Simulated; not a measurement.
# Ti2O: further runs on a relaxed guess, part 2 of 3

This session takes a relaxed cell of Ti2O and sets out to see whether it has a gap, which orbitals make up the states near it and how charge is shared, tighten the relaxation and compute its phonons.

DFT PBE, scalar-relativistic, plane waves, PAW. Earlier steps stand in the parts before.

## 5. A stricter relaxation, on the response runs' mesh and smearing

input.yaml

```yaml
crystal:
  lattice:
    - [2.978981425, 0.0, 0.0]
    - [-1.4894907125, 2.5798735914, 0.0]
    - [0.0, 0.0, 4.8052879396]
  atoms:
    - { symbol: Ti, position: [0.6666666667, 0.3333333333, 0.266168535] }
    - { symbol: Ti, position: [0.3333333333, 0.6666666667, 0.733831465] }
    - { symbol: O, position: [0.0, 0.0, 0.0] }
basis:
  ecutwfc: 420
kpoints:
  mp_grid: { grid: [18, 18, 10] }
hamiltonian:
  xc: pbe
scf:
  occupations: { method: fermi_dirac, width: 0.15 }
output:
  forces: true
  stress: true
  eigenvalues: true
relax:
  adjacent_minimum: "off"
  f_tol: 0.001
  max_steps: 60
  cell: { stress_tol: 0.01 }
```

The run is started by

```
> dft run input.yaml --threads 1 --pin off --max-ram 2560MiB --backend cpu --events-out ev --progress --plain --runs-dir out
```

The program printed:

```text
Warning: RAYON_NUM_THREADS=1 ignored (pool sized by the plan → 1); use --threads N
band count auto-derived: 20 (N_el = 30.0; filled up to band 15; 19 by the electrons, moments and atoms)
Engine: dft, x86_64-unknown-linux-gnu
Pseudopotentials: kind: paw
Pseudopotential: Ti, paw, valence charge 12, recommended cutoff 420 eV (normal), Ti.paw
Pseudopotential: O, paw, valence charge 6, recommended cutoff 420 eV (normal), O.paw
Functional definition: PBE
  parameter kappa = 0.804
  parameter beta = 0.06672455060314922
  exchange = pbe_x(kappa = kappa, mu = beta*pi^2/3)
  correlation = pbe_c(beta = beta)
Crystal: 3 atoms, lattice volume = 36.931 Å³
Basis set: ecut = 420 eV, 701 PW (Γ), exchange–correlation on 40×40×72 points (8 copies of the dense FFT grid, shifted against one another)
Bands: 20, of which v1, the nominal top of the filled ones, is band 15 counted from 1 (14 counted from 0)
Symmetry: 12 space group operations
Space group: P-3m1 (ITA 164), of the structure as read, at distance tolerance 3.3e-5 Å
k-points: 330 of 3240
Non-local potential: Ti, projectors of the file, l = 0: 3, l = 1: 2, l = 2: 3, l = 3: 1
Non-local potential: O, projectors of the file, l = 0: 2, l = 1: 2, l = 2: 1
PAW form: soft (Blöchl's): semilocal exchange-correlation on the pseudo side does not see the compensation charge
PAW one-centre angular grid: Ti, 590 points (default); XC on 64 Gauss nodes
PAW one-centre angular grid: O, 110 points (default); XC on 64 Gauss nodes
Initial density: superposition of atomic densities (neutral atoms: chi_scale 0, normalization atom), corrected by the library's trained network
Initial wavefunctions: pseudopotential atomic-orbital guess
Functional: x = pbe(κ = 0.804, μ = 0.2195149727645171), c = pbe(β = 0.06672455060314922)
SCF iter   1: F=—  HF=-5569.751483 eV  |F-HF|=—  |Δ(HF+E_count)|=         —  Δρ=6.86e-3  dr2=1.56e-2  ethr=1.77e-3  ⟨swp⟩=4.8  Hψ=57755  notcnv=0
automatic band count: the SCF goes on with 25 bands, as 20 were too few: the levels above may hold too much charge
preconditioner: auto → Kerker (q_TF=auto, 2.635 Å⁻¹)  [metal: Δε(μ)=0.010 eV  Ē_g=10.132 eV  σ=0.150 eV  W_gap=0.02  n_scr=10 (ndim 8)  ℏωp=22.9 eV  f_vac=0.000  D(μ)=1.24/eV (n_scr^D=8)]
SCF iter   2: F=—  HF=-5569.749502 eV  |F-HF|=—  |Δ(HF+E_count)|=   1.98e-3  Δρ=3.97e-3  dr2=7.01e-3  ethr=5.20e-5  ⟨swp⟩=1.0  Hψ=10890  notcnv=0
SCF iter   3: F=—  HF=-5569.748345 eV  |F-HF|=—  |Δ(HF+E_count)|=   1.16e-3  Δρ=7.39e-4  dr2=5.81e-4  ethr=2.34e-5  ⟨swp⟩=2.1  Hψ=9134  notcnv=0
SCF iter   4: F=—  HF=-5569.748211 eV  |F-HF|=—  |Δ(HF+E_count)|=   1.33e-4  Δρ=2.31e-4  dr2=3.75e-5  ethr=1.94e-6  ⟨swp⟩=2.0  Hψ=9017  notcnv=0
SCF iter   5: F=—  HF=-5569.748219 eV  |F-HF|=—  |Δ(HF+E_count)|=   8.15e-6  Δρ=5.71e-5  dr2=1.45e-6  ethr=1.25e-7  ⟨swp⟩=2.0  Hψ=9096  notcnv=0
SCF iter   6: F=—  HF=-5569.748219 eV  |F-HF|=—  |Δ(HF+E_count)|=   1.58e-7  Δρ=1.67e-5  dr2=1.00e-7  ethr=4.83e-9  ⟨swp⟩=2.8  Hψ=13884  notcnv=0
SCF iter   7: F=-5569.748219 eV  HF=-5569.748219 eV  |F-HF|=4.64e-11  |Δ(HF+E_count)|=   1.64e-8  Δρ=3.58e-6  dr2=3.40e-9  ethr=3.33e-10  ⟨swp⟩=4.9  Hψ=27878  notcnv=0
SCF 1 converged in 7 iterations: F = -5569.748219 eV  dr2 = 3.40e-9
relax step   1: F+E_penalty+E_count = -5569.74821922 eV  Δ(F+E_penalty+E_count) = +0.000e0 eV  max|allowed force component| = 5.364e-2 eV/Å  Δτ_max = 0.0000 Å  P = +0.207 GPa  Ω = 36.931 Å³  (7 SCF iters, dr2 threshold 1.00e-7 eV, accepted)
Crystal: 3 atoms, lattice volume = 37.081 Å³
Basis set: ecut = 420 eV, 713 PW (Γ), exchange–correlation on 40×40×72 points (8 copies of the dense FFT grid, shifted against one another)
Bands: 25, of which v1, the nominal top of the filled ones, is band 15 counted from 1 (14 counted from 0)
Initial density: handed on by an earlier stage of this run
Initial wavefunctions: those handed on with the density
iter 1 solved again at ethr=7.87e-6 eV; its pass at ethr=3.10e-3 eV (dr2=2.36e-3 eV) is discarded
SCF iter   1: F=—  HF=-5569.748241 eV  |F-HF|=—  |Δ(HF+E_count)|=         —  Δρ=1.46e-3  dr2=2.34e-3  ethr=7.87e-6  ⟨swp⟩=2.4  Hψ=36912  notcnv=0
preconditioner: auto → Kerker (q_TF=auto, 2.634 Å⁻¹)  [metal: Δε(μ)=0.004 eV  Ē_g=10.136 eV  σ=0.150 eV  W_gap=0.01  n_scr=10 (ndim 8)  ℏωp=22.8 eV  f_vac=0.000  D(μ)=1.30/eV (n_scr^D=8)]
SCF iter   2: F=—  HF=-5569.747955 eV  |F-HF|=—  |Δ(HF+E_count)|=   2.86e-4  Δρ=9.21e-4  dr2=1.15e-3  ethr=7.79e-6  ⟨swp⟩=1.0  Hψ=8250  notcnv=0
SCF iter   3: F=—  HF=-5569.747649 eV  |F-HF|=—  |Δ(HF+E_count)|=   3.06e-4  Δρ=2.12e-4  dr2=4.27e-5  ethr=3.83e-6  ⟨swp⟩=2.0  Hψ=9167  notcnv=0
SCF iter   4: F=—  HF=-5569.747657 eV  |F-HF|=—  |Δ(HF+E_count)|=   7.80e-6  Δρ=8.49e-5  dr2=2.57e-6  ethr=1.42e-7  ⟨swp⟩=2.0  Hψ=9182  notcnv=0
iter 5 did not close the SCF: its close was put off for the readings that it lacked (scf_convergence_deferred on its scf_iter line)
SCF iter   5: F=-5569.747656 eV  HF=-5569.747656 eV  |F-HF|=2.26e-8  |Δ(HF+E_count)|=   3.63e-7  Δρ=1.75e-5  dr2=9.48e-8  ethr=8.57e-9  ⟨swp⟩=3.0  Hψ=13727  notcnv=0
SCF iter   6: F=-5569.747656 eV  HF=-5569.747656 eV  |F-HF|=7.97e-10  |Δ(HF+E_count)|=   7.37e-9  Δρ=4.01e-6  dr2=4.24e-9  ethr=3.16e-10  ⟨swp⟩=2.0  Hψ=27369  notcnv=0
SCF 2 converged in 6 iterations: F = -5569.747656 eV  dr2 = 4.24e-9
relax step   2: F+E_penalty+E_count = -5569.74765644 eV  Δ(F+E_penalty+E_count) = +5.628e-4 eV  max|allowed force component| = 4.987e-2 eV/Å  Δτ_max = 0.0058 Å  P = -0.440 GPa  Ω = 37.081 Å³  energy of the carried Pulay correction = -3.204e-4 eV  (6 SCF iters, dr2 threshold 3.00e-7 eV, rejected (line search))
Crystal: 3 atoms, lattice volume = 36.991 Å³
iter 1 solved again at ethr=2.21e-6 eV; its pass at ethr=3.10e-3 eV (dr2=6.64e-4 eV) is discarded
SCF iter   1: F=—  HF=-5569.748493 eV  |F-HF|=—  |Δ(HF+E_count)|=         —  Δρ=7.93e-4  dr2=6.63e-4  ethr=2.21e-6  ⟨swp⟩=2.9  Hψ=37141  notcnv=0
preconditioner: auto → Kerker (q_TF=auto, 2.635 Å⁻¹)  [metal: Δε(μ)=0.016 eV  Ē_g=10.127 eV  σ=0.150 eV  W_gap=0.03  n_scr=10 (ndim 8)  ℏωp=22.8 eV  f_vac=0.000  D(μ)=1.27/eV (n_scr^D=8)]
SCF iter   2: F=—  HF=-5569.748412 eV  |F-HF|=—  |Δ(HF+E_count)|=   8.10e-5  Δρ=4.97e-4  dr2=3.24e-4  ethr=2.21e-6  ⟨swp⟩=1.0  Hψ=8250  notcnv=0
SCF iter   3: F=—  HF=-5569.748326 eV  |F-HF|=—  |Δ(HF+E_count)|=   8.59e-5  Δρ=1.13e-4  dr2=1.23e-5  ethr=1.08e-6  ⟨swp⟩=2.0  Hψ=9168  notcnv=0
SCF iter   4: F=—  HF=-5569.748339 eV  |F-HF|=—  |Δ(HF+E_count)|=   1.30e-5  Δρ=4.50e-5  dr2=7.54e-7  ethr=4.11e-8  ⟨swp⟩=2.0  Hψ=9178  notcnv=0
SCF iter   5: F=—  HF=-5569.748339 eV  |F-HF|=—  |Δ(HF+E_count)|=   9.13e-9  Δρ=9.48e-6  dr2=2.94e-8  ethr=2.51e-9  ⟨swp⟩=3.0  Hψ=13658  notcnv=0
SCF iter   6: F=—  HF=-5569.748339 eV  |F-HF|=—  |Δ(HF+E_count)|=   3.01e-9  Δρ=2.26e-6  dr2=1.34e-9  ethr=9.81e-11  ⟨swp⟩=2.5  Hψ=13421  notcnv=0
SCF iter   7: F=—  HF=-5569.748339 eV  |F-HF|=—  |Δ(HF+E_count)|=  2.00e-11  Δρ=4.38e-7  dr2=6.58e-11  ethr=4.47e-12  ⟨swp⟩=2.1  Hψ=12041  notcnv=0
SCF iter   8: F=—  HF=-5569.748339 eV  |F-HF|=—  |Δ(HF+E_count)|=  9.09e-12  Δρ=9.64e-8  dr2=2.63e-12  ethr=1.00e-12  ⟨swp⟩=1.0  Hψ=8250  notcnv=0
SCF iter   9: F=-5569.748339 eV  HF=-5569.748339 eV  |F-HF|=0.00e0  |Δ(HF+E_count)|=  9.09e-13  Δρ=2.72e-8  dr2=2.27e-13  ethr=1.00e-12  ⟨swp⟩=4.0  Hψ=24418  notcnv=0
SCF 3 converged in 9 iterations: F = -5569.748339 eV  dr2 = 2.27e-13
relax step   3: F+E_penalty+E_count = -5569.74833867 eV  Δ(F+E_penalty+E_count) = -1.194e-4 eV  max|allowed force component| = 5.287e-3 eV/Å  Δτ_max = 0.0028 Å  P = -0.046 GPa  Ω = 36.991 Å³  energy of the carried Pulay correction = -1.283e-4 eV  (9 SCF iters, accepted)
[... 12 lines left out ...]
relax step   4: F+E_penalty+E_count = -5569.74836481 eV  Δ(F+E_penalty+E_count) = -2.614e-5 eV  max|allowed force component| = 3.315e-4 eV/Å  Δτ_max = 0.0005 Å  P = +0.013 GPa  Ω = 36.981 Å³  energy of the carried Pulay correction = -1.070e-4 eV  (6 SCF iters, dr2 threshold 1.62e-8 eV, accepted)
[... 12 lines left out ...]
relax step   5: F+E_penalty+E_count = -5569.74835817 eV  Δ(F+E_penalty+E_count) = +6.636e-6 eV  max|allowed force component| = 1.877e-5 eV/Å  Δτ_max = 0.0000 Å  P = -0.003 GPa  Ω = 36.984 Å³  energy of the carried Pulay correction = -1.138e-4 eV  (6 SCF iters, dr2 threshold 7.83e-10 eV, accepted)
[... 15 lines left out ...]
relax step   6: F+E_penalty+E_count = -5569.74849037 eV  Δ(F+E_penalty+E_count) = -1.322e-4 eV  max|allowed force component| = 6.678e-6 eV/Å  Δτ_max = 0.0000 Å  P = +0.002 GPa  Ω = 36.984 Å³  stress off target by 1.16e-2 GPa  SCF on the basis re-selected at this cell (its energy is not comparable with the rows above)  (8 SCF iters)
[... 12 lines left out ...]
relax step   7: F+E_penalty+E_count = -5569.74848964 eV  Δ(F+E_penalty+E_count) = +7.338e-7 eV  max|allowed force component| = 6.334e-6 eV/Å  Δτ_max = 0.0000 Å  P = +0.000 GPa  Ω = 36.984 Å³  energy of the carried Pulay correction = -8.074e-7 eV  (6 SCF iters, dr2 threshold 3.36e-10 eV, accepted)
iter 1 solved again at ethr=1.14e-9 eV; its pass at ethr=3.10e-3 eV (dr2=3.43e-7 eV) is discarded
SCF iter   1: F=—  HF=-5569.748474 eV  |F-HF|=—  |Δ(HF+E_count)|=         —  Δρ=8.86e-7  dr2=5.55e-11  ethr=1.14e-9  ⟨swp⟩=2.9  Hψ=53098  notcnv=0
SCF iter   2: F=—  HF=-5569.748492 eV  |F-HF|=—  |Δ(HF+E_count)|=   1.74e-5  Δρ=3.69e-7  dr2=8.92e-12  ethr=1.00e-12  ⟨swp⟩=2.0  Hψ=13913  notcnv=0
SCF iter   3: F=—  HF=-5569.748492 eV  |F-HF|=—  |Δ(HF+E_count)|=  9.09e-12  Δρ=2.53e-7  dr2=4.27e-12  ethr=1.00e-12  ⟨swp⟩=1.0  Hψ=8250  notcnv=0
iter 4 did not close the SCF: its close was put off for the readings that it lacked (scf_convergence_deferred on its scf_iter line)
SCF iter   4: F=-5569.748492 eV  HF=-5569.748492 eV  |F-HF|=9.09e-13  |Δ(HF+E_count)|=  1.09e-11  Δρ=2.39e-8  dr2=1.05e-13  ethr=1.00e-12  ⟨swp⟩=1.0  Hψ=8250  notcnv=0
iter 5 did not close the SCF: its close was put off for the readings that it lacked (scf_convergence_deferred on its scf_iter line)
SCF iter   5: F=-5569.748492 eV  HF=-5569.748492 eV  |F-HF|=9.09e-13  |Δ(HF+E_count)|=  9.09e-13  Δρ=9.84e-9  dr2=2.42e-14  ethr=1.00e-12  ⟨swp⟩=1.0  Hψ=8250  notcnv=0
iter 6 did not close the SCF: its close was put off for the readings that it lacked (scf_convergence_deferred on its scf_iter line)
SCF iter   6: F=-5569.748492 eV  HF=-5569.748492 eV  |F-HF|=9.09e-13  |Δ(HF+E_count)|=    0.00e0  Δρ=7.00e-9  dr2=4.45e-15  ethr=1.00e-12  ⟨swp⟩=1.0  Hψ=8250  notcnv=0
iter 7 did not close the SCF: its close was put off for the readings that it lacked (scf_convergence_deferred on its scf_iter line)
SCF iter   7: F=-5569.748492 eV  HF=-5569.748492 eV  |F-HF|=9.09e-13  |Δ(HF+E_count)|=  1.82e-12  Δρ=3.82e-9  dr2=1.26e-15  ethr=1.00e-12  ⟨swp⟩=1.0  Hψ=8250  notcnv=0
SCF iter   8: F=-5569.748492 eV  HF=-5569.748492 eV  |F-HF|=9.09e-13  |Δ(HF+E_count)|=    0.00e0  Δρ=1.79e-9  dr2=2.79e-16  ethr=1.00e-12  ⟨swp⟩=1.0  Hψ=17822  notcnv=0
SCF 8 converged in 8 iterations: F = -5569.748492 eV  dr2 = 2.79e-16
relax step   8: F+E_penalty+E_count = -5569.74849160 eV  Δ(F+E_penalty+E_count) = -1.966e-6 eV  max|allowed force component| = 6.244e-6 eV/Å  Δτ_max = 0.0000 Å  P = +0.000 GPa  Ω = 36.984 Å³  stress off target by 2.47e-4 GPa  SCF on the basis re-selected at this cell (its energy is not comparable with the rows above)  (8 SCF iters)
basis re-selected at this cell: Δ(F+E_penalty+E_count) = -1.966e-6 eV, ΔP = +0.000 GPa vs the last step (what re-selecting the basis moved, of the pressure what is left beyond the Pulay correction that the steps carried, after the strain that the cell walked since its last selection, with what the two solves' SCF thresholds leave and, on support functions, any second-order correction that the steps lacked; it is no measure of the basis error at this ecutwfc). This SCF's stress stands 2.47e-4 GPa from its target on what of the cell is left free (relax.cell.stress_tol is 1.00e-2 GPa) and its largest allowed force component is 6.24e-6 eV/Å (relax.f_tol is 1.00e-3 eV/Å): within both
SCF converged after 8 iterations
Free energy (F): -5569.748492 eV
Harris-Foulkes:  -5569.748492 eV  (|F-HF|=9.09e-13)
Internal energy: -5569.647091 eV  (E = F + TS)
E sigma→0 (E₀):  -5569.697791 eV
Entropy (-TS):   -0.101401 eV (-33.800 meV/atom)
Fermi energy:    15.057509 eV
--- Per-component energies (eV) ---
  E_band       = -269.386388
  E_kinetic    = 722.452277
  E_local      = -1785.834940  (includes V_loc(G=0)·N_el)
  E_nonlocal   = 63.142636
  E_hartree    = 723.926872
  E_xc         = -270.300347
  E_vxc        = -340.302048  (∫ρ·V_xc dr)
  E_paw        = -2252.931011  (= ΣΔE_a)
  E_vpaw       = -376.700715  (= ΣTr[D̂ρ^β])
  E_aug_tail   = 0.002658  (compensation charges beyond the density's cutoff)
  E_ewald      = -2770.105235
  E_smearing   = -0.101401  (= −TS)
  E_closure    = 0.000000  (closes the sum)
  Σ components = -5569.748492   (vs F -5569.748492, Δ=0.00e0)
--- Forces (eV/Å), atoms counted from 1 ---
  atom   1  Ti     0.00000000     0.00000000    -0.00000624
  atom   2  Ti     0.00000000     0.00000000     0.00000624
  atom   3  O      0.00000000    -0.00000000     0.00000000
  max |Σ_I F_I| component: 1.85e-17 eV/Å
--- Stress (GPa, compression-positive) ---
       -0.000064      -0.000000       0.000000
       -0.000000      -0.000064       0.000000
        0.000000       0.000000       0.000247
  P = ⅓ Tr σ = 0.0000 GPa (0.000 kbar)
--- Band table (eV; the first three rows and the last of 330) ---
  k-point 0: bands = ["-42.1639", "-42.0481", "-18.7902", "-18.1870", "-18.1870", "-18.1081", "-18.1081", "-18.1003", "-6.0218", "7.4527", "9.0383", "9.0383", "11.3309", "14.9403", "15.2514", "15.6103", "15.6103", "16.1527", "16.1527", "16.1538", "16.1538", "18.9009", "18.9009", "20.0507", "24.2186"]
  k-point 1: bands = ["-42.1614", "-42.0506", "-18.7742", "-18.1857", "-18.1857", "-18.1181", "-18.1094", "-18.1094", "-6.0168", "7.4080", "9.0324", "9.0324", "11.4513", "14.7449", "15.4478", "15.5778", "15.5778", "16.0425", "16.0425", "16.3744", "16.3744", "18.8171", "18.8171", "19.7385", "24.5455"]
  k-point 2: bands = ["-42.1543", "-42.0579", "-18.7277", "-18.1818", "-18.1818", "-18.1693", "-18.1133", "-18.1133", "-6.0037", "7.2980", "9.0167", "9.0167", "11.7833", "14.4532", "15.4575", "15.4575", "15.7295", "16.1522", "16.1522", "16.6084", "16.6084", "18.5789", "18.5789", "19.0423", "25.2861"]
  k-point 329: bands = ["-42.0328", "-42.0328", "-18.5822", "-18.5822", "-18.4955", "-18.4908", "-18.1908", "-18.1908", "-5.5437", "7.5079", "7.5079", "8.2391", "13.7900", "14.2954", "14.2954", "16.1671", "16.1671", "16.3882", "17.7838", "17.7838", "18.0552", "18.4005", "22.1067", "22.1067", "23.8456"]
--- Relaxed structure (6 steps of the walk, 5 accepted, 2 SCFs on fresh bases) ---
  F+E_penalty+E_count = -5569.74849160 eV   max|allowed force component| = 6.244e-6 eV/Å   (the final SCF, on the basis selected at the relaxed cell)
  cell:  # Å, volume = 36.9841 Å³
    - [2.979316686945989, -1.1216443826544366e-37, 2.948968079822554e-19]
    - [-1.4896583434729944, 2.580163936814116, -1.4744840399112934e-19]
    - [4.756874490541451e-19, -2.9643313433860893e-33, 4.811174058003155]
  atoms:
    - { symbol: Ti, position: [0.6666666666666666, 0.3333333333333333, 0.26548396131622026] }
    - { symbol: Ti, position: [0.3333333333333333, 0.6666666666666666, 0.7345160386837797] }
    - { symbol: O, position: [-7.1553419958385475e-37, 2.765467811747872e-87, 0.0] }
```

Run time: 2.4 min. Hardware: 1 thread of AMD EPYC 7R43 (Zen 3), shared host; peak memory 0.64 GiB.

The steps of the relaxation:

| step | E - E(step 1) (eV/cell) | largest force component (eV/Å) | pressure (GPa) | volume (Å³) |
| --- | --- | --- | --- | --- |
| 1 | 0.0000 | 0.0536 | 0.21 | 36.93 |
| 2 | 0.0006 | 0.0499 | -0.44 | 37.08 |
| 3 | -0.0001 | 0.0053 | -0.05 | 36.99 |
| 4 | -0.0001 | 0.0003 | 0.01 | 36.98 |
| 5 | -0.0001 | 0.0000 | 0.00 | 36.98 |
| 6 | -0.0003 | 0.0000 | 0.00 | 36.98 |
| 7 | -0.0003 | 0.0000 | 0.00 | 36.98 |
| 8 | -0.0003 | 0.0000 | 0.00 | 36.98 |

Step 1 is the start. Steps 6, 8 each repeat the geometry before them on a plane-wave basis chosen anew, so the energy can jump there without any move. Step 2 was tried and not accepted.

|  | before | after | change |
| --- | --- | --- | --- |
| a (Å) | 2.979 | 2.979 | 0.0 % |
| b (Å) | 2.979 | 2.979 | 0.0 % |
| c (Å) | 4.805 | 4.811 | +0.1 % |
| volume (Å³/atom) | 12.31 | 12.33 | +0.1 % |
| shortest distance (Å) | 2.143 | 2.142 | 0.0 % |
| space group (0.01 Å) | P-3m1 | P-3m1 | same |

Forces and stress were held to the start's 12 operations: a distortion of lower symmetry was not tested.

[end of part 2 of 3]
